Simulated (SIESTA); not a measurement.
## MoPd under changes of volume

One of the cells (15.801 Å³/atom); the others are scaled copies at fixed shape and fractional positions:

```
Pd Mo
1.0
     1.39686    0.80648    4.67553
    -1.39686    0.80648    4.67553
     0.00000   -1.61295    4.67553
Pd Mo
1 1
Cartesian
  0.0000 0.0000 7.0133
  0.0000 0.0000 0.0000
```

The cell comes from a database or a generator and needn't be the stable form of this composition.

| Item | Value |
| --- | --- |
| Program | SIESTA 5.4.2 |
| Functional | PBEsol |
| Potentials or basis | PseudoDojo 0.4 standard (PBEsol files) |
| Basis | DZP (energy shift 0.003 Ry; two zetas on semicore shells) |
| Grid cutoff | 800 Ry |
| Energy shift | 0.003 Ry |
| k mesh | 11 × 11 × 11 |
| Occupations | fermi-dirac, width 0.05 eV |
| Spin | no spin polarisation |

```csv
volume (Å³/atom),energy over the lowest point (meV/atom),pressure (GPa)
14.562,?,?
14.872,0.00,1.0
15.182,3.11,-4.1
15.801,35.97,-12.3
16.111,63.39,-15.8
16.421,97.12,-18.9
```

Task: What does the run at 14.562 Å³/atom give?

Result: Energy over the lowest point 7.24 meV/atom; pressure 6.7 GPa.

Worked out: A Birch-Murnaghan fit of order 3 (a polynomial in V^(-2/3)) to the other rows has its minimum at 14.93 Å³/atom with B0 = V·E''(V) = 257 GPa and B' = 5.5 at fixed shape and positions, which overstates the stiffness. It gives 7.44 meV/atom at 14.562 Å³/atom, against the run's 7.24, and -dE/dV = 6.8 GPa, against 6.7.

Energies are extrapolated to zero smearing.

Caveats: the basis of atomic orbitals isn't converged, which shifts pressures, moduli and gaps.

Cost: 6 timed runs behind this (PBEsol single point; inputs of 2 atoms) took 5.5 to 7 min of wall time each (median 6.5 min), on one thread of Arm Neoverse V1. Launch command of the longest: `siesta < MoPd.fdf > MoPd.out 2>&1`. The hosts were shared with other jobs.
